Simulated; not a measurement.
# KCu3C: what a guessed cell relaxes into

Aim: relax a trial structure of KCu3C and see where it ends.

Program: an electronic-structure code. Level of theory: DFT PBE, scalar-relativistic, plane waves, PAW. These are calculated values, not measurements.

## (1) The system as given

Symmetry: Pm-3m, No. 221, cubic system. Conventional cell: a = 4.360 Å, b = 4.360 Å, c = 4.360 Å, α = 90.00°, β = 90.00°, γ = 90.00°. K (site symmetry m-3m) is surrounded by 6 Cu at 2.18 Å. Cu (site symmetry 4/mmm) has 2 K at 2.18 Å and 8 Cu at 3.08 Å and 4 C at 3.08 Å as nearest neighbours. C (site symmetry m-3m) has 12 Cu at 3.08 Å as nearest neighbours.

Coordinates:

```cif
data_structure
_symmetry_space_group_name_H-M 'Pm-3m'
_symmetry_Int_Tables_number 221
_cell_length_a 4.3596
_cell_length_b 4.3596
_cell_length_c 4.3596
_cell_angle_alpha 90.000
_cell_angle_beta 90.000
_cell_angle_gamma 90.000
_cell_volume 82.86
loop_
_atom_site_label
_atom_site_type_symbol
_atom_site_symmetry_multiplicity
_atom_site_Wyckoff_symbol
_atom_site_fract_x
_atom_site_fract_y
_atom_site_fract_z
_atom_site_occupancy
K1 K 1 a 0.00000 0.00000 0.00000 1
Cu1 Cu 3 d 0.50000 0.00000 0.00000 1
C1 C 1 b 0.50000 0.50000 0.50000 1
```

Recipe of the guess: species swapped into a database cell of CuAgF3 (Pm-3m, No. 221), with K on the Cu sites, C on the Ag sites and Cu on the F sites. The dimensions are guesses.

## (2) The guess as it stands, on a coarse mesh

input.yaml reads:

```yaml
crystal:
  lattice:
    - [4.35956955, 0.0, 0.0]
    - [0.0, 4.35956955, 0.0]
    - [0.0, 0.0, 4.35956955]
  atoms:
    - { symbol: K, position: [0.0, 0.0, 0.0] }
    - { symbol: Cu, position: [0.5, 0.0, 0.0] }
    - { symbol: Cu, position: [0.0, 0.5, 0.0] }
    - { symbol: Cu, position: [0.0, 0.0, 0.5] }
    - { symbol: C, position: [0.5, 0.5, 0.5] }
basis:
  ecutwfc: 420
kpoints:
  mp_grid: { grid: [4, 4, 4] }
hamiltonian:
  xc: pbe
scf:
  occupations: { method: gaussian, width: 0.1 }
  lower_state_search: "off"
output:
  forces: true
  stress: true
  eigenvalues: true
```

Launch:

```sh
dft run input.yaml --threads 1 --pin off --max-ram 2048MiB --backend cpu --events-out ev --progress --plain --runs-dir out
```

Log, shortened:

```text
Warning: RAYON_NUM_THREADS=1 ignored (pool sized by the plan → 1); use --threads N
[...]
Pseudopotentials: kind: paw
Pseudopotential: K, paw, valence charge 9, recommended cutoff 420 eV (normal), K.paw
Pseudopotential: Cu, paw, valence charge 19, recommended cutoff 420 eV (normal), Cu.paw
Pseudopotential: C, paw, valence charge 4, recommended cutoff 420 eV (normal), C.paw
Functional definition: PBE
[...]
Crystal: 5 atoms, lattice volume = 82.857 Å³
Basis set: ecut = 420 eV, 1647 PW (Γ), exchange–correlation on 60×60×60 points (8 copies of the dense FFT grid, shifted against one another)
Bands: 42, of which v1, the nominal top of the filled ones, is band 35 counted from 1 (34 counted from 0)
Symmetry: 48 space group operations
Space group: Pm-3m (ITA 221), of the structure as read, at distance tolerance 4.4e-5 Å
k-points: 10 of 64
[...]
SCF iter   1: F=—  HF=-21648.182407 eV  |F-HF|=—  |Δ(HF+E_count)|=         —  Δρ=8.99e-3  dr2=1.01e-1  ethr=1.77e-3  ⟨swp⟩=6.7  Hψ=1661  notcnv=0
[...]
SCF iter   8: F=-21648.172998 eV  HF=-21648.172998 eV  |F-HF|=1.35e-8  |Δ(HF+E_count)|=   9.79e-8  Δρ=9.72e-6  dr2=8.60e-8  ethr=1.43e-10  ⟨swp⟩=6.6  Hψ=1910  notcnv=0
[...]
SCF converged after 8 iterations
Free energy (F): -21648.172998 eV
[...]
E sigma→0 (E₀):  -21648.162435 eV
Entropy (-TS):   -0.021126 eV (-4.225 meV/atom)
Fermi energy:    9.792197 eV
[...]
--- Forces (eV/Å), atoms counted from 1 ---
  atom   1  K     -0.00000000     0.00000000    -0.00000000
  atom   2  Cu    -0.00000000    -0.00000000    -0.00000000
  atom   3  Cu     0.00000000     0.00000000     0.00000000
  atom   4  Cu     0.00000000    -0.00000000     0.00000000
  atom   5  C      0.00000000     0.00000000     0.00000000
[...]
--- Stress (GPa, compression-positive) ---
       13.116585      -0.000000       0.000000
       -0.000000      13.116585       0.000000
        0.000000       0.000000      13.116585
  P = ⅓ Tr σ = 13.1166 GPa (131.166 kbar)
--- Band table (eV; the first three rows and the last of 10) ---
[...]
```

Run time: 2.1 s. Hardware: 1 thread of Intel Xeon 6975P-C (Granite Rapids), shared host; peak memory 0.4 GiB.

The probe gives pressure 13.1 GPa, largest force 0.00 eV/Å, gap on this mesh none (metal). A guess like this is first relaxed loosely on the coarse mesh.

## (3) A loose first relaxation

Edit input.yaml of step 2 so:

```diff
@@ -24 +24,6 @@
   eigenvalues: true
+relax:
+  adjacent_minimum: "off"
+  f_tol: 0.04
+  max_steps: 70
+  cell: { stress_tol: 0.4 }
```

Launch:

```sh
dft run input.yaml --threads 1 --pin off --max-ram 2048MiB --backend cpu --events-out ev --progress --plain --runs-dir out
```

Log:

```text
Warning: RAYON_NUM_THREADS=1 ignored (pool sized by the plan → 1); use --threads N
Engine: dft, x86_64-unknown-linux-gnu
[... 5 set-up lines as earlier in the session ...]
  parameter kappa = 0.804
  parameter beta = 0.06672455060314922
  exchange = pbe_x(kappa = kappa, mu = beta*pi^2/3)
  correlation = pbe_c(beta = beta)
Crystal: 5 atoms, lattice volume = 82.857 Å³
Basis set: ecut = 420 eV, 1647 PW (Γ), exchange–correlation on 60×60×60 points (8 copies of the dense FFT grid, shifted against one another)
Bands: 42, of which v1, the nominal top of the filled ones, is band 35 counted from 1 (34 counted from 0)
[... 2 set-up lines as earlier in the session ...]
k-points: 10 of 64
Non-local potential: K, projectors of the file, l = 0: 3, l = 1: 2, l = 2: 2
Non-local potential: Cu, projectors of the file, l = 0: 3, l = 1: 2, l = 2: 3, l = 3: 1
Non-local potential: C, projectors of the file, l = 0: 2, l = 1: 2, l = 2: 1
PAW form: soft (Blöchl's): semilocal exchange-correlation on the pseudo side does not see the compensation charge
PAW one-centre angular grid: K, 110 points (default); XC on 64 Gauss nodes
PAW one-centre angular grid: Cu, 590 points (default); XC on 64 Gauss nodes
PAW one-centre angular grid: C, 110 points (default); XC on 64 Gauss nodes
Initial density: superposition of atomic densities (neutral atoms: chi_scale 0, normalization atom), corrected by the library's trained network
Initial wavefunctions: pseudopotential atomic-orbital guess
Functional: x = pbe(κ = 0.804, μ = 0.2195149727645171), c = pbe(β = 0.06672455060314922)
SCF iter   1: F=—  HF=-21648.182407 eV  |F-HF|=—  |Δ(HF+E_count)|=         —  Δρ=8.99e-3  dr2=1.01e-1  ethr=1.77e-3  ⟨swp⟩=6.7  Hψ=1661  notcnv=0
preconditioner: auto → Kerker (q_TF=auto, 2.653 Å⁻¹)  [metal: Δε(μ)=0.091 eV  Ē_g=7.897 eV  σ=0.100 eV  W_gap=0.48  n_scr=26 (ndim 8)  ℏωp=27.1 eV  f_vac=0.000  D(μ)=2.74/eV (n_scr^D=18)]
SCF iter   2: F=—  HF=-21648.175078 eV  |F-HF|=—  |Δ(HF+E_count)|=   7.33e-3  Δρ=4.20e-3  dr2=1.65e-2  ethr=1.45e-4  ⟨swp⟩=1.0  Hψ=500  notcnv=0
SCF iter   3: F=—  HF=-21648.173941 eV  |F-HF|=—  |Δ(HF+E_count)|=   1.14e-3  Δρ=2.08e-3  dr2=2.12e-3  ethr=2.36e-5  ⟨swp⟩=2.0  Hψ=582  notcnv=0
SCF iter   4: F=—  HF=-21648.173131 eV  |F-HF|=—  |Δ(HF+E_count)|=   8.11e-4  Δρ=6.62e-4  dr2=3.58e-4  ethr=3.04e-6  ⟨swp⟩=2.0  Hψ=580  notcnv=0
SCF iter   5: F=—  HF=-21648.173065 eV  |F-HF|=—  |Δ(HF+E_count)|=   6.60e-5  Δρ=2.09e-4  dr2=6.78e-5  ethr=5.11e-7  ⟨swp⟩=2.0  Hψ=448  notcnv=0
SCF iter   6: F=—  HF=-21648.173001 eV  |F-HF|=—  |Δ(HF+E_count)|=   6.37e-5  Δρ=9.95e-5  dr2=9.79e-6  ethr=9.68e-8  ⟨swp⟩=2.2  Hψ=618  notcnv=0
SCF iter   7: F=—  HF=-21648.172999 eV  |F-HF|=—  |Δ(HF+E_count)|=   2.60e-6  Δρ=3.75e-5  dr2=1.20e-6  ethr=1.40e-8  ⟨swp⟩=2.0  Hψ=600  notcnv=0
SCF iter   8: F=-21648.172998 eV  HF=-21648.172998 eV  |F-HF|=1.35e-8  |Δ(HF+E_count)|=   9.79e-8  Δρ=9.72e-6  dr2=8.60e-8  ethr=1.43e-10  ⟨swp⟩=6.6  Hψ=1910  notcnv=0
SCF 1 converged in 8 iterations: F = -21648.172998 eV  dr2 = 8.60e-8
relax step   1: F+E_penalty+E_count = -21648.17299843 eV  Δ(F+E_penalty+E_count) = +0.000e0 eV  max|allowed force component| = 3.208e-29 eV/Å  Δτ_max = 0.0000 Å  P = +13.117 GPa  Ω = 82.857 Å³  (8 SCF iters, dr2 threshold 1.00e-7 eV, accepted)
Crystal: 5 atoms, lattice volume = 91.174 Å³
Basis set: ecut = 420 eV, 1791 PW (Γ), exchange–correlation on 60×60×60 points (8 copies of the dense FFT grid, shifted against one another)
Initial density: handed on by an earlier stage of this run
Initial wavefunctions: those handed on with the density
iter 1 solved again at ethr=4.83e-4 eV; its pass at ethr=3.10e-3 eV (dr2=3.38e-1 eV) is discarded
SCF iter   1: F=—  HF=-21648.750887 eV  |F-HF|=—  |Δ(HF+E_count)|=         —  Δρ=1.58e-2  dr2=3.43e-1  ethr=4.83e-4  ⟨swp⟩=1.0  Hψ=1855  notcnv=0
preconditioner: auto → Kerker (q_TF=auto, 2.611 Å⁻¹)  [metal: Δε(μ)=0.022 eV  Ē_g=7.610 eV  σ=0.100 eV  W_gap=0.13  n_scr=26 (ndim 8)  ℏωp=25.8 eV  f_vac=0.000  D(μ)=5.81/eV (n_scr^D=56)]
SCF iter   2: F=—  HF=-21648.714715 eV  |F-HF|=—  |Δ(HF+E_count)|=   3.62e-2  Δρ=4.28e-3  dr2=3.63e-2  ethr=4.83e-4  ⟨swp⟩=2.0  Hψ=656  notcnv=0
SCF iter   3: F=—  HF=-21648.707334 eV  |F-HF|=—  |Δ(HF+E_count)|=   7.38e-3  Δρ=2.95e-3  dr2=1.26e-2  ethr=5.18e-5  ⟨swp⟩=2.0  Hψ=654  notcnv=0
SCF iter   4: F=—  HF=-21648.705462 eV  |F-HF|=—  |Δ(HF+E_count)|=   1.87e-3  Δρ=7.85e-4  dr2=3.77e-4  ethr=1.79e-5  ⟨swp⟩=2.1  Hψ=513  notcnv=0
SCF iter   5: F=—  HF=-21648.705806 eV  |F-HF|=—  |Δ(HF+E_count)|=   3.44e-4  Δρ=3.70e-4  dr2=6.88e-5  ethr=5.39e-7  ⟨swp⟩=2.0  Hψ=619  notcnv=0
SCF iter   6: F=—  HF=-21648.705803 eV  |F-HF|=—  |Δ(HF+E_count)|=   2.45e-6  Δρ=7.24e-5  dr2=6.93e-6  ethr=9.83e-8  ⟨swp⟩=2.1  Hψ=555  notcnv=0
SCF iter   7: F=—  HF=-21648.705804 eV  |F-HF|=—  |Δ(HF+E_count)|=   5.65e-7  Δρ=2.69e-5  dr2=8.88e-7  ethr=9.90e-9  ⟨swp⟩=2.0  Hψ=601  notcnv=0
SCF iter   8: F=-21648.705804 eV  HF=-21648.705804 eV  |F-HF|=3.92e-8  |Δ(HF+E_count)|=   6.54e-8  Δρ=6.37e-6  dr2=7.01e-8  ethr=7.14e-10  ⟨swp⟩=7.6  Hψ=1571  notcnv=0
SCF 2 converged in 8 iterations: F = -21648.705804 eV  dr2 = 7.01e-8
relax step   2: F+E_penalty+E_count = -21648.70580393 eV  Δ(F+E_penalty+E_count) = -5.328e-1 eV  max|allowed force component| = 7.981e-29 eV/Å  Δτ_max = 0.0000 Å  P = +7.878 GPa  Ω = 91.174 Å³  energy of the carried Pulay correction = -5.947e-3 eV  (8 SCF iters, dr2 threshold 5.00e-7 eV, accepted)
Crystal: 5 atoms, lattice volume = 104.628 Å³
Basis set: ecut = 420 eV, 2103 PW (Γ), exchange–correlation on 60×60×60 points (8 copies of the dense FFT grid, shifted against one another)
iter 1 solved again at ethr=8.18e-4 eV; its pass at ethr=3.10e-3 eV (dr2=5.73e-1 eV) is discarded
SCF iter   1: F=—  HF=-21649.190026 eV  |F-HF|=—  |Δ(HF+E_count)|=         —  Δρ=1.99e-2  dr2=5.75e-1  ethr=8.18e-4  ⟨swp⟩=1.0  Hψ=2198  notcnv=0
preconditioner: auto → Kerker (q_TF=auto, 2.552 Å⁻¹)  [metal: Δε(μ)=0.069 eV  Ē_g=7.117 eV  σ=0.100 eV  W_gap=0.37  n_scr=26 (ndim 8)  ℏωp=24.1 eV  f_vac=0.006  D(μ)=5.98/eV (n_scr^D=56)]
SCF iter   2: F=—  HF=-21649.127212 eV  |F-HF|=—  |Δ(HF+E_count)|=   6.28e-2  Δρ=4.42e-3  dr2=4.08e-2  ethr=8.18e-4  ⟨swp⟩=2.0  Hψ=660  notcnv=0
SCF iter   3: F=—  HF=-21649.115254 eV  |F-HF|=—  |Δ(HF+E_count)|=   1.20e-2  Δρ=3.51e-3  dr2=1.83e-2  ethr=5.82e-5  ⟨swp⟩=2.0  Hψ=660  notcnv=0
SCF iter   4: F=—  HF=-21649.112160 eV  |F-HF|=—  |Δ(HF+E_count)|=   3.09e-3  Δρ=1.24e-3  dr2=1.66e-3  ethr=2.61e-5  ⟨swp⟩=2.1  Hψ=532  notcnv=0
SCF iter   5: F=—  HF=-21649.112731 eV  |F-HF|=—  |Δ(HF+E_count)|=   5.71e-4  Δρ=2.76e-4  dr2=8.64e-5  ethr=2.37e-6  ⟨swp⟩=2.0  Hψ=600  notcnv=0
SCF iter   6: F=—  HF=-21649.112978 eV  |F-HF|=—  |Δ(HF+E_count)|=   2.47e-4  Δρ=1.06e-4  dr2=1.51e-5  ethr=1.23e-7  ⟨swp⟩=2.0  Hψ=643  notcnv=0
SCF iter   7: F=—  HF=-21649.112980 eV  |F-HF|=—  |Δ(HF+E_count)|=   2.16e-6  Δρ=4.11e-5  dr2=1.87e-6  ethr=2.16e-8  ⟨swp⟩=2.0  Hψ=602  notcnv=0
SCF iter   8: F=-21649.112980 eV  HF=-21649.112980 eV  |F-HF|=1.39e-7  |Δ(HF+E_count)|=   2.52e-7  Δρ=1.22e-5  dr2=3.09e-7  ethr=7.14e-10  ⟨swp⟩=8.1  Hψ=1789  notcnv=0
SCF 3 converged in 8 iterations: F = -21649.112980 eV  dr2 = 3.09e-7
relax step   3: F+E_penalty+E_count = -21649.11297986 eV  Δ(F+E_penalty+E_count) = -4.072e-1 eV  max|allowed force component| = 1.828e-29 eV/Å  Δτ_max = 0.0000 Å  P = +2.471 GPa  Ω = 104.628 Å³  energy of the carried Pulay correction = -1.446e-2 eV  (8 SCF iters, dr2 threshold 5.00e-7 eV, accepted)
[... 13 lines left out ...]
relax step   4: F+E_penalty+E_count = -21649.16893099 eV  Δ(F+E_penalty+E_count) = -5.595e-2 eV  max|allowed force component| = 1.166e-29 eV/Å  Δτ_max = 0.0000 Å  P = +0.101 GPa  Ω = 112.176 Å³  energy of the carried Pulay correction = -1.873e-2 eV  (8 SCF iters, dr2 threshold 5.00e-7 eV, accepted)
[... 15 lines left out ...]
relax step   5: F+E_penalty+E_count = -21649.24581345 eV  Δ(F+E_penalty+E_count) = -7.688e-2 eV  max|allowed force component| = 4.658e-29 eV/Å  Δτ_max = 0.0000 Å  P = +1.427 GPa  Ω = 112.176 Å³  stress off target by 1.43e0 GPa  SCF on the basis re-selected at this cell (its energy is not comparable with the rows above)  (10 SCF iters)
[... 12 lines left out ...]
relax step   6: F+E_penalty+E_count = -21649.27553394 eV  Δ(F+E_penalty+E_count) = -2.972e-2 eV  max|allowed force component| = 1.012e-29 eV/Å  Δτ_max = 0.0000 Å  P = +0.712 GPa  Ω = 117.128 Å³  energy of the carried Pulay correction = -2.851e-3 eV  (6 SCF iters, dr2 threshold 5.00e-7 eV, accepted)
[... 11 lines left out ...]
relax step   7: F+E_penalty+E_count = -21649.28488850 eV  Δ(F+E_penalty+E_count) = -9.355e-3 eV  max|allowed force component| = 9.269e-30 eV/Å  Δτ_max = 0.0000 Å  P = +0.114 GPa  Ω = 122.518 Å³  energy of the carried Pulay correction = -6.941e-3 eV  (6 SCF iters, dr2 threshold 5.00e-7 eV, accepted)
iter 1 solved again at ethr=2.51e-6 eV; its pass at ethr=3.10e-3 eV (dr2=1.76e-3 eV) is discarded
SCF iter   1: F=—  HF=-21649.267943 eV  |F-HF|=—  |Δ(HF+E_count)|=         —  Δρ=1.07e-3  dr2=1.80e-4  ethr=2.51e-6  ⟨swp⟩=2.2  Hψ=2362  notcnv=0
preconditioner: auto → LDOS  [metal: Δε(μ)=0.039 eV  Ē_g=6.383 eV  σ=0.100 eV  W_gap=0.21  n_scr=26 (ndim 8)  ℏωp=22.3 eV  f_vac=0.025  D(μ)=7.11/eV (n_scr^D=80)  β→1.0]
SCF iter   2: F=—  HF=-21649.290303 eV  |F-HF|=—  |Δ(HF+E_count)|=   2.24e-2  Δρ=2.21e-4  dr2=4.49e-5  ethr=2.57e-7  ⟨swp⟩=2.0  Hψ=615  notcnv=0
SCF iter   3: F=—  HF=-21649.290270 eV  |F-HF|=—  |Δ(HF+E_count)|=   3.35e-5  Δρ=3.04e-4  dr2=6.62e-5  ethr=6.41e-8  ⟨swp⟩=2.0  Hψ=743  notcnv=0
SCF iter   4: F=—  HF=-21649.290270 eV  |F-HF|=—  |Δ(HF+E_count)|=   2.30e-8  Δρ=5.63e-5  dr2=3.37e-6  ethr=6.41e-8  ⟨swp⟩=2.3  Hψ=687  notcnv=0
SCF iter   5: F=—  HF=-21649.290281 eV  |F-HF|=—  |Δ(HF+E_count)|=   1.09e-5  Δρ=2.18e-5  dr2=5.32e-7  ethr=4.81e-9  ⟨swp⟩=2.0  Hψ=613  notcnv=0
SCF iter   6: F=—  HF=-21649.290281 eV  |F-HF|=—  |Δ(HF+E_count)|=   2.58e-8  Δρ=5.49e-6  dr2=4.19e-8  ethr=7.61e-10  ⟨swp⟩=2.7  Hψ=695  notcnv=0
SCF iter   7: F=-21649.290281 eV  HF=-21649.290281 eV  |F-HF|=8.22e-10  |Δ(HF+E_count)|=  1.35e-10  Δρ=7.89e-7  dr2=7.83e-10  ethr=4.57e-12  ⟨swp⟩=3.0  Hψ=1499  notcnv=0
SCF 8 converged in 7 iterations: F = -21649.290281 eV  dr2 = 7.83e-10
relax step   8: F+E_penalty+E_count = -21649.29028051 eV  Δ(F+E_penalty+E_count) = -5.392e-3 eV  max|allowed force component| = 4.579e-29 eV/Å  Δτ_max = 0.0000 Å  P = +0.065 GPa  Ω = 122.518 Å³  stress off target by 6.48e-2 GPa  SCF on the basis re-selected at this cell (its energy is not comparable with the rows above)  (7 SCF iters)
basis re-selected at this cell: Δ(F+E_penalty+E_count) = -5.392e-3 eV, ΔP = -0.049 GPa vs the last step (what re-selecting the basis moved, of the pressure what is left beyond the Pulay correction that the steps carried, after the strain that the cell walked since its last selection, with what the two solves' SCF thresholds leave and, on support functions, any second-order correction that the steps lacked; it is no measure of the basis error at this ecutwfc). This SCF's stress stands 6.48e-2 GPa from its target on what of the cell is left free (relax.cell.stress_tol is 4.00e-1 GPa) and its largest allowed force component is 4.58e-29 eV/Å (relax.f_tol is 4.00e-2 eV/Å): within both
SCF converged after 7 iterations
Free energy (F): -21649.290281 eV
Harris-Foulkes:  -21649.290281 eV  (|F-HF|=8.22e-10)
Internal energy: -21649.254722 eV  (E = F + TS)
E sigma→0 (E₀):  -21649.272501 eV
Entropy (-TS):   -0.035559 eV (-7.112 meV/atom)
Fermi energy:    5.037450 eV
--- Per-component energies (eV) ---
  E_band       = -1811.031581
  E_kinetic    = 1227.239697
  E_local      = -18712.851476  (includes V_loc(G=0)·N_el)
  E_nonlocal   = 1260.614380
  E_hartree    = 8216.242654
  E_xc         = -434.505621
  E_vxc        = -547.502515  (∫ρ·V_xc dr)
  E_paw        = -5912.148703  (= ΣΔE_a)
  E_vpaw       = -1471.014858  (= ΣTr[D̂ρ^β])
  E_aug_tail   = 0.000817  (compensation charges beyond the density's cutoff)
  E_ewald      = -7293.846470
  E_smearing   = -0.035559  (= −TS)
  E_closure    = -0.000000  (closes the sum)
  Σ components = -21649.290281   (vs F -21649.290281, Δ=0.00e0)
--- Forces (eV/Å), atoms counted from 1 ---
  atom   1  K      0.00000000     0.00000000     0.00000000
  atom   2  Cu    -0.00000000     0.00000000    -0.00000000
  atom   3  Cu     0.00000000    -0.00000000     0.00000000
  atom   4  Cu     0.00000000     0.00000000     0.00000000
  atom   5  C      0.00000000     0.00000000    -0.00000000
  max |Σ_I F_I| component: 5.02e-29 eV/Å
--- Stress (GPa, compression-positive) ---
        0.064793      -0.000000       0.000000
       -0.000000       0.064793      -0.000000
        0.000000      -0.000000       0.064793
  P = ⅓ Tr σ = 0.0648 GPa (0.648 kbar)
--- Band table (eV; the first three rows and the last of 10) ---
  k-point 0: bands = ["-106.9184", "-106.9182", "-106.9182", "-64.5260", "-64.5260", "-64.5260", "-64.2427", "-64.2427", "-64.2427", "-64.2426", "-64.2426", "-64.2426", "-26.0130", "-9.7320", "-9.7320", "-9.7320", "-3.4370", "1.8632", "2.2518", "2.2518", "2.2518", "2.3689", "2.3689", "2.6769", "2.7806", "2.7806", "2.9840", "2.9840", "2.9840", "3.0623", "3.0623", "3.0623", "3.2361", "4.7584", "4.7584", "4.7584", "5.4654", "5.4654", "9.0257", "9.0257", "9.0257", "11.3043"]
  k-point 1: bands = ["-106.9183", "-106.9183", "-106.9183", "-64.5260", "-64.5260", "-64.5260", "-64.2427", "-64.2427", "-64.2427", "-64.2426", "-64.2426", "-64.2426", "-26.0099", "-9.7982", "-9.7333", "-9.7333", "-3.3797", "1.8718", "2.2640", "2.3465", "2.3465", "2.3771", "2.5332", "2.6973", "2.8199", "2.8572", "2.8878", "2.8878", "2.9841", "3.0306", "3.0306", "3.0524", "3.1959", "4.3261", "4.9283", "4.9283", "5.5500", "6.1029", "8.7821", "8.9541", "8.9541", "9.9673"]
  k-point 2: bands = ["-106.9183", "-106.9183", "-106.9183", "-64.5260", "-64.5260", "-64.5260", "-64.2427", "-64.2426", "-64.2426", "-64.2426", "-64.2426", "-64.2426", "-26.0067", "-9.8628", "-9.7346", "-9.7346", "-3.3206", "1.7676", "2.2765", "2.3841", "2.4955", "2.4955", "2.5171", "2.7370", "2.7370", "2.8491", "2.9715", "2.9841", "3.0062", "3.0062", "3.0100", "3.0421", "3.1200", "4.3166", "5.1057", "5.1057", "5.6531", "6.1608", "8.9823", "8.9823", "9.0326", "9.2081"]
  k-point 9: bands = ["-106.9183", "-106.9183", "-106.9183", "-64.5271", "-64.5255", "-64.5255", "-64.2431", "-64.2431", "-64.2431", "-64.2422", "-64.2422", "-64.2422", "-25.9942", "-9.8657", "-9.8657", "-9.8657", "-3.2232", "2.5375", "2.5375", "2.5375", "2.7166", "2.7166", "2.7166", "2.9199", "2.9274", "2.9274", "2.9274", "3.1274", "3.1274", "3.1380", "3.1380", "3.1380", "3.9424", "3.9424", "3.9424", "5.3762", "5.3762", "5.3762", "6.8267", "7.9044", "7.9044", "7.9044"]
--- Relaxed structure (6 steps of the walk, 6 accepted, 2 SCFs on fresh bases) ---
  F+E_penalty+E_count = -21649.29028051 eV   max|allowed force component| = 4.579e-29 eV/Å   (the final SCF, on the basis selected at the relaxed cell)
  cell:  # Å, volume = 122.5182 Å³
    - [4.9666875835768804, -6.3595811705286845e-34, 3.59506922952284e-33]
    - [2.5739251235925244e-33, 4.9666875835768804, 1.2839532962581572e-34]
    - [4.108650548026103e-33, 1.2839532962581572e-34, 4.9666875835768804]
  atoms:
    - { symbol: K, position: [1.6566399983136196e-36, 1.8407111085370156e-37, 1.380533331690291e-37] }
    - { symbol: Cu, position: [0.5, 1.8407111089136413e-37, -3.2212444408784168e-37] }
    - { symbol: Cu, position: [3.957528883680617e-36, 0.5, 1.3805333320585895e-37] }
    - { symbol: Cu, position: [1.6566399975301143e-36, -4.6017777811571476e-38, 0.5] }
    - { symbol: C, position: [0.5, 0.5, 0.5] }
```

Run time: 13 s. Hardware: 1 thread of Intel Xeon 6975P-C (Granite Rapids), shared host; peak memory 0.47 GiB.

Relaxation path:

| step | energy from step 1 (eV/cell) | largest force component (eV/Å) | pressure (GPa) | volume (Å³) |
| --- | --- | --- | --- | --- |
| 1 | 0.0000 | 0.0000 | 13.12 | 82.86 |
| 2 | -0.5328 | 0.0000 | 7.88 | 91.17 |
| 3 | -0.9400 | 0.0000 | 2.47 | 104.63 |
| 4 | -0.9959 | 0.0000 | 0.10 | 112.18 |
| 5 | -1.0728 | 0.0000 | 1.43 | 112.18 |
| 6 | -1.1025 | 0.0000 | 0.71 | 117.13 |
| 7 | -1.1119 | 0.0000 | 0.11 | 122.52 |
| 8 | -1.1173 | 0.0000 | 0.06 | 122.52 |

Step 1 is the start. Steps 5, 8 each repeat the geometry before them on a plane-wave basis chosen anew, so the energy can jump there without any move.

|  | before | after | change |
| --- | --- | --- | --- |
| a (Å) | 4.360 | 4.967 | +13.9 % |
| b (Å) | 4.360 | 4.967 | +13.9 % |
| c (Å) | 4.360 | 4.967 | +13.9 % |
| volume (Å³/atom) | 16.57 | 24.50 | +47.9 % |
| shortest distance (Å) | 2.180 | 2.483 | +13.9 % |
| space group (0.01 Å) | Pm-3m | Pm-3m | same |

Forces and stress were held to the start's 48 operations: a distortion of lower symmetry was not tested.

(Continued in part 2 of 2.)
